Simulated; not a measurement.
# Si on WC(001): molecular dynamics

Purpose: to see how the atoms of the slab or sheet move when hot. The start is relaxed first. Runs: 140 steps of 1.5 fs under a Nosé-Hoover thermostat at 300 K; 210 steps of 1.5 fs under a Langevin thermostat at 450 K. The slab cell is 2×2, and the adsorbate is set down on it by hand.

All numbers below are computed with an electronic-structure code (DFT PBEsol, plane waves, PAW, scalar-relativistic, no spin polarisation).

## (1) The starting structure

The cell holds 17 atoms (C8SiW8): a = 5.798 Å, b = 5.798 Å, c = 15.251 Å, α = 90.00°, β = 90.00°, γ = 120.00°.

Coordinates:

```xyz
17
Lattice="5.7982 0.0000 0.0000 -2.8991 5.0214 0.0000 0.0000 0.0000 15.2510" Properties=species:S:1:pos:R:3 pbc="T T T"
W     0.0000    0.0000    1.0000
C     1.4495    0.8369    2.4170
W     0.0000    0.0000    3.8340
C     1.4495    0.8369    5.2510
W    -1.4495    2.5107    1.0000
C     0.0000    3.3476    2.4170
W    -1.4495    2.5107    3.8340
C     0.0000    3.3476    5.2510
W     2.8991    0.0000    1.0000
C     4.3486    0.8369    2.4170
W     2.8991    0.0000    3.8340
C     4.3486    0.8369    5.2510
W     1.4495    2.5107    1.0000
C     2.8991    3.3476    2.4170
W     1.4495    2.5107    3.8340
C     2.8991    3.3476    5.2510
Si   -1.4558    3.2700    6.5310
```

## (2) Preparing the start

The input, input.yaml:

```yaml
accuracy: low
crystal:
  lattice:
    - [5.7982, 0.0, 0.0]
    - [-2.8991, 5.021388, 0.0]
    - [0.0, 0.0, 15.251]
  atoms:
    - { symbol: W, position: [0.0, 0.0, 0.0655695] }
    - { symbol: C, position: [0.3333333, 0.1666667, 0.1584814] }
    - { symbol: W, position: [0.0, 0.0, 0.2513934] }
    - { symbol: C, position: [0.3333333, 0.1666667, 0.3443053] }
    - { symbol: W, position: [0.0, 0.5, 0.0655695] }
    - { symbol: C, position: [0.3333333, 0.6666667, 0.1584814] }
    - { symbol: W, position: [0.0, 0.5, 0.2513934] }
    - { symbol: C, position: [0.3333333, 0.6666667, 0.3443053] }
    - { symbol: W, position: [0.5, 0.0, 0.0655695] }
    - { symbol: C, position: [0.8333333, 0.1666667, 0.1584814] }
    - { symbol: W, position: [0.5, 0.0, 0.2513934] }
    - { symbol: C, position: [0.8333333, 0.1666667, 0.3443053] }
    - { symbol: W, position: [0.5, 0.5, 0.0655695] }
    - { symbol: C, position: [0.8333333, 0.6666667, 0.1584814] }
    - { symbol: W, position: [0.5, 0.5, 0.2513934] }
    - { symbol: C, position: [0.8333333, 0.6666667, 0.3443053] }
    - { symbol: Si, position: [0.0745324, 0.6512087, 0.4282342] }
basis:
  ecutwfc: 420.0
kpoints:
  mp_grid: { grid: [2, 2, 1] }
hamiltonian:
  xc: pbesol
  pseudopotentials: { kind: paw, paw: { folder: soft_1 } }
scf:
  occupations: { method: fermi_dirac, width: 0.1 }
  lower_state_search: "off"
relax:
  f_tol: 0.08
  max_steps: 25
  adjacent_minimum: "off"
  constraints: [{ sites: [0, 4, 8, 12] }]
output:
  write_density: true
  write_potential: true
  elf: true
  volumetric_format: npy
```

On the command line:

```console
dft run input.yaml --threads 1 --pin off --max-ram 3072MiB --backend cpu --events-out ev --progress --plain --runs-dir out
```

What it wrote, shortened:

```text
Warning: <dir> the record states the generating functional pbe (its physics header spells it `PBE`), which answers neither for hamiltonian.xc's functional nor for the pbesol family's — results may be inconsistent (PPs are generated against a specific XC)
[...]
Warning: RAYON_NUM_THREADS=1 ignored (pool sized by the plan → 1); use --threads N
[...]
Pseudopotentials: kind: paw
Pseudopotential: W, paw, valence charge 14, recommended cutoff 420 eV (normal), <dir>
Pseudopotential: C, paw, valence charge 4, recommended cutoff 420 eV (normal), <dir>
Pseudopotential: Si, paw, valence charge 4, recommended cutoff 420 eV (normal), <dir>
Functional definition: PBEsol
[...]
Crystal: 17 atoms, lattice volume = 444.033 Å³
Basis set: ecut = 420 eV, 8763 PW (Γ), exchange–correlation on 80×80×216 points (8 copies of the dense FFT grid, shifted against one another)
Bands: 91, of which v1, the nominal top of the filled ones, is band 74 counted from 1 (73 counted from 0)
Symmetry: 1 space group operations
Space group: P1 (ITA 1), of the structure as read, at distance tolerance 7.6e-5 Å
k-points: 4
[...]
SCF iter   1: F=—  HF=-84654.949087 eV  |F-HF|=—  |Δ(HF+E_count)|=         —  Δρ=8.45e-2  dr2=1.17e2  ethr=3.10e-3  ⟨swp⟩=8.2  Hψ=1868  notcnv=0
[...]
relax step   1: F+E_penalty+E_count = -84640.67960359 eV  Δ(F+E_penalty+E_count) = +0.000e0 eV  max|allowed force component| = 4.232e0 eV/Å  Δτ_max = 0.0000 Å  (8 SCF iters, dr2 threshold 1.00e-4 eV, accepted)
[...]
relax step   5: F+E_penalty+E_count = -84643.97183947 eV  Δ(F+E_penalty+E_count) = -3.602e-1 eV  max|allowed force component| = 1.138e0 eV/Å  Δτ_max = 0.1963 Å  (5 SCF iters, dr2 threshold 1.00e-4 eV, accepted)
[...]
relax step   6: F+E_penalty+E_count = -84644.19405326 eV  Δ(F+E_penalty+E_count) = -2.222e-1 eV  max|allowed force component| = 2.894e-1 eV/Å  Δτ_max = 0.2000 Å  (5 SCF iters, dr2 threshold 1.00e-4 eV, accepted)
```

## (3) The log goes on: start relaxed

The log, continued:

```text
SCF iter   1: F=—  HF=-84644.199428 eV  |F-HF|=—  |Δ(HF+E_count)|=         —  Δρ=6.66e-4  dr2=2.14e-3  ethr=2.42e-5  ⟨swp⟩=2.8  Hψ=697  notcnv=0  defer=7
preconditioner: auto → LDOS  [insulator: Δε(μ)=0.403 eV  Ē_g=7.099 eV  σ=0.100 eV  W_gap=0.76  n_scr=82 (ndim 8)  ℏωp=16.2 eV  f_vac=0.478  D(μ)=4.32/eV (n_scr^D=24)  ε∞_Penn≈6.2  β→1.0]
SCF iter   2: F=—  HF=-84644.199134 eV  |F-HF|=—  |Δ(HF+E_count)|=   2.93e-4  Δρ=3.89e-4  dr2=1.33e-3  ethr=1.44e-6  ⟨swp⟩=3.0  Hψ=734  notcnv=0  defer=7
SCF iter   3: F=—  HF=-84644.198839 eV  |F-HF|=—  |Δ(HF+E_count)|=   2.95e-4  Δρ=8.69e-5  dr2=7.83e-5  ethr=8.97e-7  ⟨swp⟩=2.0  Hψ=522  notcnv=0  defer=7
SCF iter   4: F=—  HF=-84644.199206 eV  |F-HF|=—  |Δ(HF+E_count)|=   3.66e-4  Δρ=2.14e-5  dr2=4.42e-6  ethr=5.29e-8  ⟨swp⟩=3.0  Hψ=538  notcnv=0  defer=7
SCF iter   5: F=—  HF=-84644.199205 eV  |F-HF|=—  |Δ(HF+E_count)|=   4.55e-7  Δρ=6.47e-6  dr2=3.32e-7  ethr=2.98e-9  ⟨swp⟩=2.5  Hψ=515  notcnv=0  defer=7
SCF iter   6: F=-84644.199205 eV  HF=-84644.199205 eV  |F-HF|=2.69e-9  |Δ(HF+E_count)|=   2.63e-8  Δρ=1.95e-6  dr2=1.96e-8  ethr=6.76e-11  ⟨swp⟩=11.0  Hψ=2837  notcnv=0
SCF 7 converged in 6 iterations: F = -84644.199205 eV  dr2 = 1.96e-8
relax step   7: F+E_penalty+E_count = -84644.19920510 eV  Δ(F+E_penalty+E_count) = -5.152e-3 eV  max|allowed force component| = 7.738e-2 eV/Å  Δτ_max = 0.0176 Å  (6 SCF iters, accepted)
NSCF: frozen V_eff on 4 k-points
the band table was solved once a step of the walk had ended and its energy, with any forces and stress, was formed, with the checks that follow a solve (1941 applications of the Hamiltonian). They found nothing against the state; the energy, forces and stress were not computed again (output.eigenvalues in the input reference)
WARN: The output density's exchange-correlation potential varies sharply where the density is thin. Do not read a vacuum level from v_tot or v_xc, or from such a field of the output density. On a cell that repeats whose density bears no net charge and no dipole along the vacuum's axis use v_es (v_loc + v_h of the components); under efield.dipole_correction with no amplitude use v_es + v_field, which holds any external_charges[].barrier, or the levels of the report's work_function block, which leave it out; under a non-zero efield.amplitude the vacuum is tilted and has no level; on a cell that repeats and bears such a dipole with no correction it is tilted too, and efield.dipole_correction with no amplitude gives each side of its ramp a level where efield: is served; in a cell that repeats whose density bears a net charge (total_charge, or a fill off its count) it is curved and has none; of a slab under crystal.periodic whose density bears no net charge use v_es, which has a level on each side, short of where the two are joined; of another it falls or rises all the way out and has none; of a slab beside external_charges read slab_vacuum_level instead, which it has where they leave it neutral. The grid or the basis barely resolves most such structure, and the values can differ between equally converged runs; as a rule a tighter scf.convergence.dr2_threshold does not remove it. Where the density itself ripples (under the LDA too) a higher basis.ecutwfc lessens it. The files hold the spikes' plane waves up to the density's cutoff. Files: v_tot_of_output_density and the like, and their columns of v_z.tsv (output.write_potential); v_xc_of_output_density and the like, and their columns of v_comp_z.tsv (output.write_potential_components). Measured: with its Gaussian average of σ = 0.25 Å subtracted twice, the exchange-correlation potential is over 0.1 eV at 6187 of the grid points where the equally averaged density (valence and model cores) is under 1e-3 e/Å³, and 1.09 eV at the most among them, at an averaged density of 3.2e-6 e/Å³. The input density's (outcome.potential() and, of a run that writes arrays, v_tot and v_xc) is over 0.1 eV, so measured, at 5873 points of its own thin density, 1.20 eV at the most. See output.write_potential in the manual, Limitations
SCF converged after 6 iterations
Free energy (F): -84644.199205 eV
Harris-Foulkes:  -84644.199205 eV  (|F-HF|=2.69e-9)
Internal energy: -84644.037207 eV  (E = F + TS)
E sigma→0 (E₀):  -84644.118206 eV
Entropy (-TS):   -0.161999 eV (-9.529 meV/atom)
Fermi energy:    4.939367 eV
--- Per-component energies (eV) ---
  E_band       = -2678.089715
  E_kinetic    = 4095.761090
  E_local      = -73663.572477  (includes V_loc(G=0)·N_el)
  E_nonlocal   = 30.935086
  E_hartree    = 35292.699238
  E_xc         = -2551.063593
  E_vxc        = -2351.265058  (∫ρ·V_xc dr)
  E_paw        = -68872.973048  (= ΣΔE_a)
  E_vpaw       = -1375.332666  (= ΣTr[D̂ρ^β])
  E_aug_tail   = 0.001372  (compensation charges beyond the density's cutoff)
  E_ewald      = 21022.199897
  E_core_change = 1.975227  (= ΣΔE_core)
  E_smearing   = -0.161999  (= −TS)
  E_closure    = 0.000000  (closes the sum)
  Σ components = -84644.199205   (vs F -84644.199205, Δ=0.00e0)
--- Forces (eV/Å), atoms counted from 1 ---
  atom   1  W      0.18441042     0.10777693     0.37515570
  atom   2  C     -0.00003759    -0.00710831    -0.00649110
  atom   3  W     -0.00307301    -0.00453113     0.01564273
  atom   4  C      0.00007321     0.00665035    -0.04407175
  atom   5  W     -0.00002070     0.00143542    -1.13422478
  atom   6  C     -0.00274487    -0.00594187     0.01462409
  atom   7  W     -0.00061870    -0.00191259    -0.00267613
  atom   8  C      0.03913024     0.02581288     0.01695874
  atom   9  W     -0.18436343     0.10780298     0.37529855
  atom  10  C     -0.00000940     0.00224241     0.01118488
  atom  11  W      0.00314763    -0.00388252     0.01538602
  atom  12  C     -0.00006388    -0.03240491     0.01782227
  atom  13  W      0.00003829    -0.20940002     0.37464785
  atom  14  C      0.00273269    -0.00593983     0.01447536
  atom  15  W      0.00063494    -0.00448777     0.01570767
  atom  16  C     -0.03720693     0.02466823     0.01796563
  atom  17  Si    -0.00202874    -0.00073607    -0.07738262
  max |Σ_I F_I| component: 4.42e-5 eV/Å
--- Band table (eV) ---
  k-point 0: bands = ["-69.0387", "-68.9853", "-68.9853", "-68.9590", "-68.7445", "-68.6955", "-68.6952", "-68.4504", "-33.6497", "-33.6288", "-33.6288", "-33.5265", "-33.5135", "-33.4371", "-33.4371", "-33.3992", "-33.3609", "-33.3609", "-33.0286", "-33.0286", "-33.0224", "-33.0060", "-32.8889", "-32.8887", "-32.8613", "-32.8379", "-32.8378", "-32.7966", "-32.7966", "-32.7820", "-32.5837", "-32.5836", "-8.9185", "-7.1144", "-6.3471", "-6.3469", "-6.2313", "-5.3871", "-5.2661", "-5.2657", "-3.1235", "-1.9465", "-1.9464", "-1.7980", "-1.5090", "-1.5088", "-1.1001", "-0.7598", "0.7733", "1.0438", "1.0450", "1.3377", "1.3402", "1.4917", "1.7891", "1.8245", "1.8257", "1.9392", "1.9401", "2.5665", "2.6421", "2.6427", "2.8601", "2.8604", "3.3842", "3.6986", "3.6992", "3.8025", "4.0595", "4.7144", "4.7167", "5.1172", "5.1197", "5.1198", "5.2875", "5.2879", "6.2653", "6.3361", "7.0421", "7.0434", "7.0900", "7.1489", "7.1495", "7.9639", "8.2868", "8.2869", "8.4442", "9.3344", "9.3345", "9.3349", "9.4458"]
  k-point 1: bands = ["-69.0148", "-69.0058", "-68.9853", "-68.9625", "-68.7268", "-68.7119", "-68.6952", "-68.4519", "-33.5008", "-33.4804", "-33.4772", "-33.4360", "-33.3795", "-33.3598", "-33.3554", "-33.2654", "-33.2474", "-33.2453", "-33.1848", "-33.1783", "-33.1085", "-33.0648", "-33.0235", "-32.9586", "-32.9433", "-32.9295", "-32.9227", "-32.8889", "-32.8420", "-32.7867", "-32.7618", "-32.6419", "-7.9316", "-7.4684", "-6.7831", "-6.2695", "-6.2015", "-5.6702", "-5.1719", "-4.9502", "-2.1816", "-1.3550", "-1.2598", "-1.2197", "-0.8398", "-0.4831", "-0.4726", "-0.2354", "-0.0259", "0.0448", "0.1846", "0.8668", "1.0835", "1.3653", "1.5873", "1.8609", "1.9464", "2.0620", "2.1203", "2.2908", "2.5505", "2.9040", "3.1065", "3.2163", "3.2869", "3.4194", "3.4431", "3.5051", "3.5779", "3.6915", "3.7528", "3.9839", "4.2041", "4.5042", "4.7001", "5.7091", "6.0565", "6.1530", "6.3026", "6.3206", "6.6460", "6.6671", "6.7678", "6.8058", "6.9142", "7.8042", "7.9600", "8.6389", "9.0001", "9.1477", "9.2934"]
  k-point 2: bands = ["-69.0148", "-69.0058", "-68.9853", "-68.9625", "-68.7270", "-68.7115", "-68.6955", "-68.4519", "-33.5009", "-33.4804", "-33.4771", "-33.4360", "-33.3795", "-33.3598", "-33.3552", "-33.2651", "-33.2474", "-33.2453", "-33.1847", "-33.1782", "-33.1088", "-33.0649", "-33.0239", "-32.9588", "-32.9434", "-32.9292", "-32.9227", "-32.8890", "-32.8420", "-32.7867", "-32.7617", "-32.6418", "-7.9316", "-7.4682", "-6.7830", "-6.2697", "-6.2017", "-5.6701", "-5.1719", "-4.9502", "-2.1812", "-1.3549", "-1.2596", "-1.2204", "-0.8401", "-0.4833", "-0.4721", "-0.2354", "-0.0257", "0.0455", "0.1844", "0.8661", "1.0832", "1.3651", "1.5889", "1.8600", "1.9471", "2.0614", "2.1202", "2.2896", "2.5506", "2.9035", "3.1069", "3.2172", "3.2866", "3.4187", "3.4434", "3.5047", "3.5776", "3.6916", "3.7534", "3.9835", "4.2049", "4.5034", "4.7027", "5.7080", "6.0570", "6.1532", "6.3027", "6.3206", "6.6446", "6.6672", "6.7674", "6.8061", "6.9146", "7.8044", "7.9601", "8.6395", "8.9993", "9.1482", "9.2924"]
  k-point 3: bands = ["-69.0148", "-69.0058", "-68.9853", "-68.9625", "-68.7270", "-68.7115", "-68.6954", "-68.4519", "-33.5009", "-33.4804", "-33.4771", "-33.4360", "-33.3795", "-33.3598", "-33.3551", "-33.2652", "-33.2474", "-33.2453", "-33.1847", "-33.1782", "-33.1088", "-33.0649", "-33.0239", "-32.9587", "-32.9434", "-32.9293", "-32.9227", "-32.8890", "-32.8420", "-32.7867", "-32.7616", "-32.6418", "-7.9316", "-7.4682", "-6.7830", "-6.2698", "-6.2017", "-5.6700", "-5.1721", "-4.9501", "-2.1813", "-1.3549", "-1.2596", "-1.2203", "-0.8401", "-0.4833", "-0.4721", "-0.2354", "-0.0257", "0.0454", "0.1844", "0.8661", "1.0832", "1.3652", "1.5889", "1.8599", "1.9474", "2.0614", "2.1203", "2.2892", "2.5507", "2.9035", "3.1070", "3.2172", "3.2866", "3.4188", "3.4433", "3.5047", "3.5776", "3.6916", "3.7534", "3.9834", "4.2048", "4.5034", "4.7027", "5.7080", "6.0569", "6.1532", "6.3027", "6.3206", "6.6446", "6.6672", "6.7674", "6.8060", "6.9146", "7.8043", "7.9601", "8.6397", "8.9993", "9.1481", "9.2924"]
--- Relaxed structure (7 steps of the walk, 7 accepted, 0 SCFs on fresh bases) ---
  F+E_penalty+E_count = -84644.19920510 eV   max|allowed force component| = 7.738e-2 eV/Å
  atoms:
    - { symbol: W, position: [0.0, 0.0, 0.06556949999999999] }
    - { symbol: C, position: [0.33339374382976805, 0.16678609288299753, 0.15267877388288656] }
    - { symbol: W, position: [-0.002824146198170614, -0.0014488830436140197, 0.2542770191958846] }
    - { symbol: C, position: [0.33323759878455783, 0.16647404995047305, 0.3261390027290709] }
    - { symbol: W, position: [0.0, 0.5, 0.06556949999999999] }
    - { symbol: C, position: [0.33710793957103863, 0.6686033848210574, 0.150814870526477] }
    - { symbol: W, position: [-3.4198476079300155e-5, 0.49992756157601415, 0.24275534720794342] }
    - { symbol: C, position: [0.3124632980344667, 0.6561068061290445, 0.3323929469424042] }
    - { symbol: W, position: [0.5, 0.0, 0.06556949999999999] }
    - { symbol: C, position: [0.8314656445468123, 0.1629311949170468, 0.15081956391011175] }
    - { symbol: W, position: [0.5013756772745022, -0.0014517654018741304, 0.25427818049569006] }
    - { symbol: C, position: [0.8436255948103478, 0.1872452081700055, 0.3323955665006672] }
    - { symbol: W, position: [0.5, 0.5, 0.06556949999999999] }
    - { symbol: C, position: [0.8314957217273469, 0.6686028842138968, 0.15081567282072655] }
    - { symbol: W, position: [0.5013893138015658, 0.5027818504210926, 0.2542809872155738] }
    - { symbol: C, position: [0.843644486951586, 0.6561103838838724, 0.33239156944886317] }
    - { symbol: Si, position: [-5.162069258182744e-5, 0.4998416253360205, 0.40328514783292374] }
```

It took 73 s on 1 thread of Arm Neoverse V1, shared host; peak memory 0.66 GiB.

Step by step:

| step | energy from step 1 (eV/cell) | largest force component (eV/Å) |
| --- | --- | --- |
| 1 | 0.0000 | 4.2317 |
| 2 | -2.3939 | 1.1676 |
| 3 | -2.5694 | 1.1005 |
| 4 | -2.9321 | 1.0944 |
| 5 | -3.2922 | 1.1375 |
| 6 | -3.5144 | 0.2894 |
| 7 | -3.5196 | 0.0774 |

Step 1 is the start. 4 atoms are held fixed.

The atom that moved most is Si17, by 0.85 Å.

## (4) Run 1

140 steps of 1.5 fs under a Nosé-Hoover thermostat at 300 K, from the relaxed start.

The input, input.yaml:

```yaml
accuracy: low
crystal:
  lattice:
    - [5.7982, 0.0, 0.0]
    - [-2.8991, 5.021388, 0.0]
    - [0.0, 0.0, 15.251]
  atoms:
    - { symbol: W, position: [0.0, 0.0, 0.0655695] }
    - { symbol: C, position: [0.33339374, 0.16678609, 0.15267877] }
    - { symbol: W, position: [-0.00282415, -0.00144888, 0.25427702] }
    - { symbol: C, position: [0.3332376, 0.16647405, 0.326139] }
    - { symbol: W, position: [0.0, 0.5, 0.0655695] }
    - { symbol: C, position: [0.33710794, 0.66860338, 0.15081487] }
    - { symbol: W, position: [-3.42e-05, 0.49992756, 0.24275535] }
    - { symbol: C, position: [0.3124633, 0.65610681, 0.33239295] }
    - { symbol: W, position: [0.5, 0.0, 0.0655695] }
    - { symbol: C, position: [0.83146564, 0.16293119, 0.15081956] }
    - { symbol: W, position: [0.50137568, -0.00145177, 0.25427818] }
    - { symbol: C, position: [0.84362559, 0.18724521, 0.33239557] }
    - { symbol: W, position: [0.5, 0.5, 0.0655695] }
    - { symbol: C, position: [0.83149572, 0.66860288, 0.15081567] }
    - { symbol: W, position: [0.50138931, 0.50278185, 0.25428099] }
    - { symbol: C, position: [0.84364449, 0.65611038, 0.33239157] }
    - { symbol: Si, position: [-5.162e-05, 0.49984163, 0.40328515] }
basis:
  ecutwfc: 420.0
kpoints:
  mp_grid: { grid: [2, 2, 1] }
hamiltonian:
  xc: pbesol
  pseudopotentials: { kind: paw, paw: { folder: soft_1 } }
scf:
  occupations: { method: fermi_dirac, width: 0.1 }
  lower_state_search: "off"
md:
  timestep: 1.5
  n_steps: 140
  ensemble: nvt_nose_hoover
  temperature: 300.0
  initial_velocities: maxwell_boltzmann
  seed: 242667
  nose_hoover: { tau: 100.0, chain_length: 1 }
  constraints: [{ sites: [0, 4, 8, 12] }]
```

On the command line:

```console
dft run input.yaml --threads 1 --pin off --max-ram 3072MiB --backend cpu --events-out ev --progress --plain --runs-dir out
```

What it wrote, shortened:

```text
Warning: md: disabling space-group detection — thermal motion breaks the input geometry's symmetry, so no spatial operation reduces the k-mesh or symmetrises the density; time reversal is kept, so that k and −k are solved as one point where they differ and the mesh holds both, and exact [...]
Warning: <dir> the record states the generating functional pbe (its physics header spells it `PBE`), which answers neither for hamiltonian.xc's functional nor for the pbesol family's — results may be inconsistent (PPs are generated against a specific XC)
[...]
Warning: RAYON_NUM_THREADS=1 ignored (pool sized by the plan → 1); use --threads N
[...]
Pseudopotentials: kind: paw
[...]
md step     4: t =     6.00 fs  T =   197.1 K  F+E_penalty+E_count = -84644.02470707 eV  E_kin = 0.331265 eV  conserved = -84643.69353098 eV  (7 SCF iters)
[...]
md step     8: t =    12.00 fs  T =    73.0 K  F+E_penalty+E_count = -84643.81399412 eV  E_kin = 0.122660 eV  conserved = -84643.69192100 eV  (3 SCF iters)
[...]
md step    12: t =    18.00 fs  T =   129.8 K  F+E_penalty+E_count = -84643.90955435 eV  E_kin = 0.218167 eV  conserved = -84643.69317368 eV  (4 SCF iters)
[...]
md step    15: t =    22.50 fs  T =   208.4 K  F+E_penalty+E_count = -84644.04037152 eV  E_kin = 0.350239 eV  conserved = -84643.69442868 eV  (3 SCF iters)
md step    16: t =    24.00 fs  T =   219.7 K  F+E_penalty+E_count = -84644.05822058 eV  E_kin = 0.369130 eV  conserved = -84643.69453387 eV  (3 SCF iters)
```

## (5) The output, continued: dynamics from the start

Output, continued, shortened:

```text
md step    17: t =    25.50 fs  T =   220.3 K  F+E_penalty+E_count = -84644.05799658 eV  E_kin = 0.370221 eV  conserved = -84643.69444289 eV  (3 SCF iters)
[...]
md step    32: t =    48.00 fs  T =   146.5 K  F+E_penalty+E_count = -84643.91517536 eV  E_kin = 0.246257 eV  conserved = -84643.69352357 eV  (4 SCF iters)
[...]
  atom   4  C      0.10187982    -0.25629208    -0.08601117
  atom   5  W      0.08433227    -0.05426955    -2.70226458
  atom   6  C     -0.22083313    -0.29955818     0.94726474
  atom   7  W      0.94225770    -0.12880087     2.10073577
  atom   8  C     -0.78350550     0.63519696    -1.39387535
[...]
--- MD trajectory: 140 steps, t = 0.0 → 210.0 fs ---
  final state: T = 388.2 K   F+E_penalty+E_count = -84643.65019175 eV   E_kin = 0.652313 eV
  conserved energy: peak-to-peak 5.698e-3 eV (3.352e-4 eV/atom) over 210.0 fs
```

Run time: 15 min. Hardware: 1 thread of Arm Neoverse V1, shared host; peak memory 0.73 GiB.

(Continued in part 2 of 3.)
